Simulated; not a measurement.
# Molecular dynamics of AlAu

Input file:

```yaml
accuracy: low
crystal:
  lattice:
    - [6.429114, 0.0, 0.0]
    - [0.0, 6.766354, 0.0]
    - [-0.356303, 0.0, 6.494968]
  atoms:
    - { symbol: Al, position: [1.0160656, 0.32157469, 0.40728912] }
    - { symbol: Al, position: [0.0295862, 0.01985733, 0.62176521] }
    - { symbol: Al, position: [0.6373526, 0.43031883, 0.75444445] }
    - { symbol: Al, position: [0.52757187, 0.09665157, 0.08503974] }
    - { symbol: Au, position: [0.33772013, 0.47148706, 0.47663976] }
    - { symbol: Au, position: [0.67197745, 0.11505616, 0.4787851] }
    - { symbol: Au, position: [0.27423169, 0.36770787, 0.08375848] }
    - { symbol: Au, position: [0.87241671, 0.19519822, 0.97149125] }
    - { symbol: Al, position: [0.91064709, 0.93960741, 0.22440208] }
    - { symbol: Al, position: [0.10764296, 0.53952392, 0.71696707] }
    - { symbol: Al, position: [0.71401648, 0.83739825, 0.78857935] }
    - { symbol: Al, position: [0.53390381, 0.64116475, 0.06483336] }
    - { symbol: Au, position: [0.28037392, 0.89402281, 0.39315236] }
    - { symbol: Au, position: [0.69869841, 0.60427984, 0.44188983] }
    - { symbol: Au, position: [0.23327169, 0.91576293, -0.08531593] }
    - { symbol: Au, position: [0.95651225, 0.57419568, 1.07222881] }
basis:
  ecutwfc: 420.0
kpoints:
  mp_grid: { grid: [2, 2, 2] }
hamiltonian:
  xc: pbesol
scf:
  occupations: { method: fermi_dirac, width: 0.24 }
  lower_state_search: "off"
md:
  timestep: 2
  n_steps: 349
  ensemble: nvt_langevin
  temperature: 2240.0
  initial_velocities: maxwell_boltzmann
  seed: 221562
  friction: 0.02
  temperature_schedule:
    - { n_steps: 262, end_temperature: 300.0 }
    - { n_steps: 87, end_temperature: 300.0 }
```

Command:

```bash
$ dft run input.yaml --threads 2 --pin off --max-ram 5120MiB --backend cpu --events-out ev --progress --plain --runs-dir out
```

It goes on from the last frame of an earlier run, with new velocities.

Output, in part (step lines):

```
md step     0: t =     0.00 fs  T =  2100.0 K (target 2240.0 K)  F+E_penalty+E_count = -108253.86847333 eV  E_kin = 4.343136 eV  (10 SCF iters)
md step     1: t =     2.00 fs  T =  2304.4 K (target 2236.3 K)  F+E_penalty+E_count = -108253.77537159 eV  E_kin = 4.765820 eV  (8 SCF iters)
md step     2: t =     4.00 fs  T =  2516.4 K (target 2228.9 K)  F+E_penalty+E_count = -108253.68074473 eV  E_kin = 5.204268 eV  (8 SCF iters)
md step     3: t =     6.00 fs  T =  2670.6 K (target 2221.5 K)  F+E_penalty+E_count = -108253.57306066 eV  E_kin = 5.523183 eV  (9 SCF iters)
md step     4: t =     8.00 fs  T =  2537.4 K (target 2214.1 K)  F+E_penalty+E_count = -108253.44943245 eV  E_kin = 5.247849 eV  (9 SCF iters)
md step     5: t =    10.00 fs  T =  2540.6 K (target 2206.7 K)  F+E_penalty+E_count = -108253.33542899 eV  E_kin = 5.254428 eV  (7 SCF iters)
md step     6: t =    12.00 fs  T =  2351.1 K (target 2199.3 K)  F+E_penalty+E_count = -108253.20118357 eV  E_kin = 4.862362 eV  (6 SCF iters)
md step     7: t =    14.00 fs  T =  2169.3 K (target 2191.9 K)  F+E_penalty+E_count = -108253.05093448 eV  E_kin = 4.486440 eV  (7 SCF iters)
[... lines left out ...]
md step   348: t =   696.00 fs  T =   410.5 K (target 300.0 K)  F+E_penalty+E_count = -108259.04685055 eV  E_kin = 0.848883 eV  (5 SCF iters)
md step   349: t =   698.00 fs  T =   415.2 K (target 300.0 K)  F+E_penalty+E_count = -108259.05824759 eV  E_kin = 0.858717 eV  (7 SCF iters)
```

The steps, from the saved trajectory:

```tsv
time (fs)	T (K)	potential energy less start (eV)
0	2100	0.000
22	1694	1.258
44	2243	0.430
66	1988	0.376
88	2636	-0.768
110	2097	0.061
132	2790	-1.247
154	1967	-2.938
176	1273	-2.490
198	999	-2.299
220	1232	-2.220
242	1347	-2.139
264	1186	-2.302
286	1356	-2.318
308	1253	-2.288
330	1266	-2.092
352	1561	-2.149
374	901	-2.014
396	816	-2.493
418	904	-2.858
440	970	-2.956
462	581	-2.643
484	740	-3.069
506	456	-3.173
528	528	-3.630
550	586	-4.078
572	359	-4.174
594	347	-4.376
616	340	-4.514
638	365	-4.629
660	457	-4.721
682	440	-4.997
```

The run went to its last step. The schedule's set-point averaged 462 K over the second half and the system 614 K, so it lags behind the ramp. A run of 0.7 ps of so small a system gives no equilibrium averages. Limits of this set-up: coarse k mesh, low accuracy level.

Mean squared displacements from the first frame to the last, about the centre of mass: Al 0.58 Å², Au 0.29 Å².

Last frame:

```xyz
16
Lattice="6.4291 0.0000 0.0000 0.0000 6.7664 0.0000 -0.3563 0.0000 6.4950" Properties=species:S:1:pos:R:3
Al 5.968 2.630 2.121
Al 0.454 1.092 4.406
Al 3.419 2.987 5.223
Al 3.123 1.064 0.991
Au 1.988 2.636 3.018
Au 4.433 0.886 3.297
Au 1.564 2.687 0.049
Au 4.972 1.121 6.208
Al 6.011 6.277 1.841
Al 0.622 4.483 4.236
Al 3.398 5.938 5.236
Al 3.089 4.656 1.231
Au 1.933 6.346 2.853
Au 4.617 4.501 3.464
Au 1.366 6.084 -0.303
Au 5.141 4.210 6.752
```

Run time: 27 min on 2 threads of Arm Neoverse V2 (shared host), peak memory 0.92 GiB.
